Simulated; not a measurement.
# C₂H₈GeO₂: a spread of methods and bases

Aim: run C₂H₈GeO₂ under a spread of inputs, and see what each costs and gives.

Method: the settings change from run to run; program: unnamed code, Gaussian basis.

### 1 The geometry

An earlier PBE0-D4 in a triple-zeta def2 set relaxation fixed the geometry.

SMILES `[CH3][Ge]([CH3])([OH])[OH]`, 13 atoms, charge 0, spin multiplicity 1.

Atoms are counted from 1 here; the program's logs count them from 0.

Bond lengths: C1–Ge2 1.936 Å, C1–H6 1.091 Å, C1–H7 1.091 Å, C1–H8 1.091 Å, Ge2–C3 1.936 Å, Ge2–O4 1.785 Å, Ge2–O5 1.785 Å, C3–H9 1.091 Å, C3–H10 1.091 Å, C3–H11 1.091 Å, O4–H12 0.960 Å, O5–H13 0.960 Å. Angles: Ge2–C1–H6 109.8°, Ge2–C1–H7 110.4°, Ge2–C1–H8 110.1°, H6–C1–H7 109.1°, H6–C1–H8 108.4°, H7–C1–H8 109.0°, C1–Ge2–C3 117.1°, C1–Ge2–O4 103.9°, C1–Ge2–O5 111.8°, C3–Ge2–O4 111.8°, C3–Ge2–O5 103.9°, O4–Ge2–O5 108.3°, Ge2–C3–H9 109.8°, Ge2–C3–H10 110.1°, Ge2–C3–H11 110.4°, H9–C3–H10 108.4°, H9–C3–H11 109.1°, H10–C3–H11 109.0° and more.

### 2 wPBEh/aug-pcseg-2

This run has relativity set to scalar, the search for lower states set to full.

in.yaml reads:

```yaml
crystal:
  periodic: [false, false, false]
  atoms:
    - {symbol: C, position_ang: [-1.273547, 0.575647, -1.128154]}
    - {symbol: Ge, position_ang: [-0.032524, 0.098182, 0.279603]}
    - {symbol: C, position_ang: [1.439492, -1.064747, -0.200562]}
    - {symbol: O, position_ang: [-1.070091, -0.628797, 1.537087]}
    - {symbol: O, position_ang: [0.766394, 1.534653, 0.975705]}
    - {symbol: H, position_ang: [-2.065962, 1.206799, -0.723518]}
    - {symbol: H, position_ang: [-0.758027, 1.116811, -1.922438]}
    - {symbol: H, position_ang: [-1.728913, -0.322791, -1.547274]}
    - {symbol: H, position_ang: [2.076789, -1.231806, 0.668833]}
    - {symbol: H, position_ang: [2.041063, -0.603921, -0.985323]}
    - {symbol: H, position_ang: [1.064786, -2.024911, -0.557034]}
    - {symbol: H, position_ang: [-0.577241, -0.875951, 2.322632]}
    - {symbol: H, position_ang: [0.138280, 2.186136, 1.295244]}
basis:
  gaussian: {orbitals: aug-pcseg-2}
hamiltonian: {xc: {name: wPBEh}, pseudopotentials: {relativity: scalar}}
scf: {lower_state_search: full}
output: {forces: true}
```

On the command line:

```bash
$ dft run in.yaml --threads 4 --pin off --events-out ev --progress --plain --max-ram 11315MiB
```

Standard output (excerpt; [...] marks lines left out):

```text
Functional definition: wPBEh
  name "wPBEh"
  cite "Heyd, Scuseria & Ernzerhof, J. Chem. Phys. 118, 8207 (2003) doi:10.1063/1.1564060"
  cite "Krukau, Vydrov, Izmaylov & Scuseria, J. Chem. Phys. 125, 224106 (2006) doi:10.1063/1.2404663"
  cite "Heyd & Scuseria, J. Chem. Phys. 120, 7274 (2004) doi:10.1063/1.1668634"
  cite "Ernzerhof & Perdew, J. Chem. Phys. 109, 3313 (1998) doi:10.1063/1.476928"
  cite "Perdew, Burke & Ernzerhof, Phys. Rev. Lett. 77, 3865 (1996) doi:10.1103/PhysRevLett.77.3865"
  parent pbe
[...]
1771 factors; their error is unknown
204 factors; integrals over basis functions are off by at most 1.3e-6 eV
[...]
mean field -63281.42163574 eV, -2325.5493514252 hartree, gradient 6.3e-5 eV, S^2 0.000000; 0 other end points of the search recorded, 0 dependent functions left out
[...]
reference -63281.42170723 eV, -2325.5493540525 hartree; 34, 34 occupied and 393, 393 virtual orbitals, 1771 factors
Total energy: -63281.42170723 eV, -2325.5493540525 hartree
Relativity: scalar
Atom 0 at    -1.273547     0.575647    -1.128154 Å, force     0.016020     0.000382     0.047360 eV/Å
Atom 1 at    -0.032524     0.098182     0.279603 Å, force     0.017238    -0.048558    -0.136447 eV/Å
Atom 2 at     1.439492    -1.064747    -0.200562 Å, force    -0.028059     0.028244     0.033021 eV/Å
Atom 3 at    -1.070091    -0.628797     1.537087 Å, force     0.087122     0.000750     0.048139 eV/Å
Atom 4 at     0.766394     1.534653     0.975705 Å, force    -0.095235     0.024520     0.017665 eV/Å
Atom 5 at    -2.065962     1.206799    -0.723518 Å, force     0.040855    -0.029444    -0.010653 eV/Å
Atom 6 at    -0.758027     1.116811    -1.922438 Å, force    -0.010746    -0.027385     0.048828 eV/Å
Atom 7 at    -1.728913    -0.322791    -1.547274 Å, force     0.030683     0.032747     0.031088 eV/Å
Atom 8 at     2.076789    -1.231806     0.668833 Å, force    -0.034344     0.012447    -0.034151 eV/Å
Atom 9 at     2.041063    -0.603921    -0.985323 Å, force    -0.038441    -0.007079     0.036291 eV/Å
Atom 10 at     1.064786    -2.024911    -0.557034 Å, force     0.002420     0.050959     0.020299 eV/Å
Atom 11 at    -0.577241    -0.875951     2.322632 Å, force    -0.056829     0.022355    -0.073614 eV/Å
Atom 12 at     0.138280     2.186136     1.295244 Å, force     0.069315    -0.059939    -0.027825 eV/Å
Dipole moment:     0.018615    -0.054920    -0.153557 e Å
```

It took 12 s on 4 threads of Intel Xeon 6975P-C, shared host; peak memory 2.4 GiB.

Largest force 0.146 eV/Å, dipole 0.79 D.

### 3 r2SCANh/cc-pVDZ

Set apart from the defaults: multiplicity 3, density fitting with def2-universal-jkfit, finite nuclei.

in.yaml: that of step 2 with these lines changed.

```diff
@@ -17,5 +17,4 @@
 basis:
-  gaussian: {orbitals: aug-pcseg-2}
-hamiltonian: {xc: {name: wPBEh}, pseudopotentials: {relativity: scalar}}
-scf: {lower_state_search: full}
-output: {forces: true}
+  gaussian: {orbitals: cc-pVDZ, fitting: {mean_field: def2-universal-jkfit}, nuclear_model: gaussian}
+magnetization: {spin_polarized: true, initial_magnetization: 2}
+hamiltonian: {xc: {name: r2SCANh}}
```

Launched as before.

Standard output (excerpt; [...] marks lines left out):

```text
Functional definition: r2SCANh
  name "r2SCANh"
  cite "Bursch, Neugebauer, Ehlert & Grimme, J. Chem. Phys. 156, 134105 (2022) doi:10.1063/5.0086040"
  cite "Furness, Kaplan, Ning, Perdew & Sun, J. Phys. Chem. Lett. 11, 8208 (2020) doi:10.1021/acs.jpclett.0c02405"
  cite "Furness, Kaplan, Ning, Perdew & Sun, J. Phys. Chem. Lett. 11, 9248 (2020) doi:10.1021/acs.jpclett.0c03077"
  parent r2scan
[...]
714 factors; integrals over basis functions are off by at most 2.4e-1 eV
[...]
mean field -62806.52451497 eV, -2308.0972041337 hartree, gradient 5.1e-6 eV, S^2 2.008161; 14 other end points of the search recorded, 0 dependent functions left out
reference -62806.52452724 eV, -2308.0972045846 hartree; 35, 33 occupied and 88, 90 virtual orbitals, 714 factors
Total energy: -62806.52452724 eV, -2308.0972045846 hartree
```

Run time: 17 s. Hardware: 4 threads of Intel Xeon 6975P-C, shared host; peak memory 0.48 GiB.

⟨S²⟩ 2.008.

### 4 r2SCANh/6-31G*

Set apart from the defaults: D3(BJ) dispersion, relativity set to none, high accuracy.

in.yaml: that of step 3 with these lines changed.

```diff
@@ -17,4 +17,4 @@
 basis:
-  gaussian: {orbitals: cc-pVDZ, fitting: {mean_field: def2-universal-jkfit}, nuclear_model: gaussian}
-magnetization: {spin_polarized: true, initial_magnetization: 2}
-hamiltonian: {xc: {name: r2SCANh}}
+  gaussian: {orbitals: "6-31G*"}
+hamiltonian: {xc: {name: r2SCANh}, dispersion: d3bj, pseudopotentials: {relativity: none}}
+accuracy: high
```

The command is unchanged.

Standard output (excerpt; [...] marks lines left out):

```text
Warning: the engine holds no damping parameters fitted to this dispersion correction and functional, so the run takes those fitted to r2scanh beside the three-body term, which d3bj leaves out (hamiltonian.dispersion, under Limitations)
Functional definition: r2SCANh
  name "r2SCANh"
  cite "Bursch, Neugebauer, Ehlert & Grimme, J. Chem. Phys. 156, 134105 (2022) doi:10.1063/5.0086040"
  cite "Furness, Kaplan, Ning, Perdew & Sun, J. Phys. Chem. Lett. 11, 8208 (2020) doi:10.1021/acs.jpclett.0c02405"
  cite "Furness, Kaplan, Ning, Perdew & Sun, J. Phys. Chem. Lett. 11, 9248 (2020) doi:10.1021/acs.jpclett.0c03077"
  parent r2scan
[...]
2482 factors; integrals over basis functions are off by at most 4.2e-9 eV
[...]
mean field -62806.27156327 eV, -2308.0879083302 hartree, gradient 4.1e-8 eV, S^2 0.000000; 0 other end points of the search recorded, 0 dependent functions left out
reference -62806.27156416 eV, -2308.0879083630 hartree; 34, 34 occupied and 77, 77 virtual orbitals, 2482 factors
Total energy: -62806.34762940 eV, -2308.0907037091 hartree
```

Run time: 4.3 s. Hardware: 4 threads of Intel Xeon 6975P-C, shared host; peak memory 0.62 GiB.

### 5 r2SCANh/cc-pVDZ

Set apart from the defaults: charge -1, multiplicity 2, coordinates scaled by 1.12, a point charge of 2.00 e beside it.

in.yaml reads:

```yaml
crystal:
  periodic: [false, false, false]
  atoms:
    - {symbol: C, position_ang: [-1.426373, 0.644724, -1.263533]}
    - {symbol: Ge, position_ang: [-0.036427, 0.109964, 0.313156]}
    - {symbol: C, position_ang: [1.612231, -1.192517, -0.224629]}
    - {symbol: O, position_ang: [-1.198502, -0.704253, 1.721538]}
    - {symbol: O, position_ang: [0.858362, 1.718811, 1.092789]}
    - {symbol: H, position_ang: [-2.313878, 1.351615, -0.810340]}
    - {symbol: H, position_ang: [-0.848990, 1.250829, -2.153130]}
    - {symbol: H, position_ang: [-1.936382, -0.361526, -1.732947]}
    - {symbol: H, position_ang: [2.326003, -1.379623, 0.749093]}
    - {symbol: H, position_ang: [2.285991, -0.676392, -1.103562]}
    - {symbol: H, position_ang: [1.192560, -2.267901, -0.623878]}
    - {symbol: H, position_ang: [-0.646510, -0.981065, 2.601348]}
    - {symbol: H, position_ang: [0.154874, 2.448472, 1.450674]}
basis:
  gaussian: {orbitals: cc-pVDZ, point_charges: [{charge: 2.00, position_ang: [5.111, -0.886, -0.609]}]}
total_charge: -1
magnetization: {spin_polarized: true, initial_magnetization: 1}
hamiltonian: {xc: {name: r2SCANh}}
output: {forces: true}
```

Same command.

Standard output (excerpt; [...] marks lines left out):

```text
Functional definition: r2SCANh
  name "r2SCANh"
  cite "Bursch, Neugebauer, Ehlert & Grimme, J. Chem. Phys. 156, 134105 (2022) doi:10.1063/5.0086040"
  cite "Furness, Kaplan, Ning, Perdew & Sun, J. Phys. Chem. Lett. 11, 8208 (2020) doi:10.1021/acs.jpclett.0c02405"
  cite "Furness, Kaplan, Ning, Perdew & Sun, J. Phys. Chem. Lett. 11, 9248 (2020) doi:10.1021/acs.jpclett.0c03077"
  parent r2scan
[...]
1193 factors; integrals over basis functions are off by at most 1.3e-3 eV
[...]
mean field -62817.16068356 eV, -2308.4880761200 hartree, gradient 8.1e-5 eV, S^2 0.755097; 0 other end points of the search recorded, 0 dependent functions left out
[...]
reference -62817.16069615 eV, -2308.4880765827 hartree; 35, 34 occupied and 88, 89 virtual orbitals, 1193 factors
Total energy: -62817.16069615 eV, -2308.4880765827 hartree
[...]
Atom 3 at    -1.198502    -0.704253     1.721538 Å, force     2.862388     0.134610     1.159551 eV/Å
Atom 4 at     0.858362     1.718811     1.092789 Å, force    -2.977564     0.560388     0.193100 eV/Å
Atom 5 at    -2.313878     1.351615    -0.810340 Å, force     2.150963    -1.712423    -1.072151 eV/Å
Atom 6 at    -0.848990     1.250829    -2.153130 Å, force    -1.330242    -1.482125     2.188061 eV/Å
Atom 7 at    -1.936382    -0.361526    -1.732947 Å, force     1.291201     2.408324     1.190164 eV/Å
Atom 8 at     2.326003    -1.379623     0.749093 Å, force    -0.420081     0.300558    -1.701934 eV/Å
Atom 9 at     2.285991    -0.676392    -1.103562 Å, force     1.825441    -0.915912     1.387614 eV/Å
Atom 10 at     1.192560    -2.267901    -0.623878 Å, force     0.885972     2.160745     0.884275 eV/Å
Atom 11 at    -0.646510    -0.981065     2.601348 Å, force    -1.598732     1.122731    -3.306278 eV/Å
Atom 12 at     0.154874     2.448472     1.450674 Å, force     2.176036    -2.809282    -1.374859 eV/Å
Dipole moment:    -2.225509     0.738177     0.572953 e Å
```

Run time: 4.3 s. Hardware: 4 threads of Intel Xeon 6975P-C, shared host; peak memory 0.5 GiB.

Largest force 3.840 eV/Å, ⟨S²⟩ 0.755.

### 6 B97M-V/ANO-RCC-VTZP

This run has finite nuclei, high accuracy, the search for lower states set to full.

in.yaml reads:

```yaml
crystal:
  periodic: [false, false, false]
  atoms:
    - {symbol: C, position_ang: [-1.273547, 0.575647, -1.128154]}
    - {symbol: Ge, position_ang: [-0.032524, 0.098182, 0.279603]}
    - {symbol: C, position_ang: [1.439492, -1.064747, -0.200562]}
    - {symbol: O, position_ang: [-1.070091, -0.628797, 1.537087]}
    - {symbol: O, position_ang: [0.766394, 1.534653, 0.975705]}
    - {symbol: H, position_ang: [-2.065962, 1.206799, -0.723518]}
    - {symbol: H, position_ang: [-0.758027, 1.116811, -1.922438]}
    - {symbol: H, position_ang: [-1.728913, -0.322791, -1.547274]}
    - {symbol: H, position_ang: [2.076789, -1.231806, 0.668833]}
    - {symbol: H, position_ang: [2.041063, -0.603921, -0.985323]}
    - {symbol: H, position_ang: [1.064786, -2.024911, -0.557034]}
    - {symbol: H, position_ang: [-0.577241, -0.875951, 2.322632]}
    - {symbol: H, position_ang: [0.138280, 2.186136, 1.295244]}
basis:
  gaussian: {orbitals: ANO-RCC-VTZP, nuclear_model: gaussian}
hamiltonian: {xc: {name: B97M-V}}
accuracy: high
scf: {lower_state_search: full}
output: {forces: true}
```

Same command.

Standard output (excerpt; [...] marks lines left out):

```text
Functional definition: B97M-V
  name "B97M-V"
  cite "Mardirossian & Head-Gordon, J. Chem. Phys. 142, 074111 (2015) doi:10.1063/1.4907719"
  cite "Becke, J. Chem. Phys. 107, 8554 (1997) doi:10.1063/1.475007"
  cite "Vydrov & Van Voorhis, J. Chem. Phys. 133, 244103 (2010) doi:10.1063/1.3521275"
  # Of w^i u^j: cxij and so on, Table III.
[...]
  gx(w, u) = cx00 + cx01*u + cx02*u^2 + (cx10 + cx11*u)*w
  gss(w, u) = css00 + css02*u^2 + css10*w + (css32*w^3 + css42*w^4)*u^2
  gos(w, u) = cos00 + cos01*u + cos03*u^3 + cos10*w + cos32*w^3*u^2
[...]
      + integral(e_c_pw_mod_opposite_spin*gos(b97_w_opposite, b97_u_opposite)) + vv10(b, c)
5375 factors; integrals over basis functions are off by at most 4.3e-9 eV
[...]
mean field -63404.28192305 eV, -2330.0643837063 hartree, gradient 3.8e-8 eV, S^2 0.000000; 0 other end points of the search recorded, 0 dependent functions left out
[...]
Atom 3 at    -1.070091    -0.628797     1.537087 Å, force     0.058413    -0.026246     0.078978 eV/Å
Atom 4 at     0.766394     1.534653     0.975705 Å, force    -0.071734     0.067096     0.029406 eV/Å
Atom 5 at    -2.065962     1.206799    -0.723518 Å, force     0.142596    -0.113640    -0.087574 eV/Å
Atom 6 at    -0.758027     1.116811    -1.922438 Å, force    -0.101849    -0.102394     0.149046 eV/Å
Atom 7 at    -1.728913    -0.322791    -1.547274 Å, force     0.075176     0.172625     0.066942 eV/Å
Atom 8 at     2.076789    -1.231806     0.668833 Å, force    -0.110633     0.020477    -0.166374 eV/Å
Atom 9 at     2.041063    -0.603921    -0.985323 Å, force    -0.100176    -0.095409     0.142273 eV/Å
Atom 10 at     1.064786    -2.024911    -0.557034 Å, force     0.075621     0.179338     0.066556 eV/Å
Atom 11 at    -0.577241    -0.875951     2.322632 Å, force    -0.065433     0.044819    -0.126815 eV/Å
Atom 12 at     0.138280     2.186136     1.295244 Å, force     0.087268    -0.110364    -0.051104 eV/Å
Dipole moment:     0.018501    -0.054594    -0.152588 e Å
```

Run time: 3.4 min. Hardware: 4 threads of Intel Xeon 6975P-C, shared host; peak memory 3.2 GiB.

Largest force 0.208 eV/Å, dipole 0.78 D.

(Part 1 of 2 ends here.)
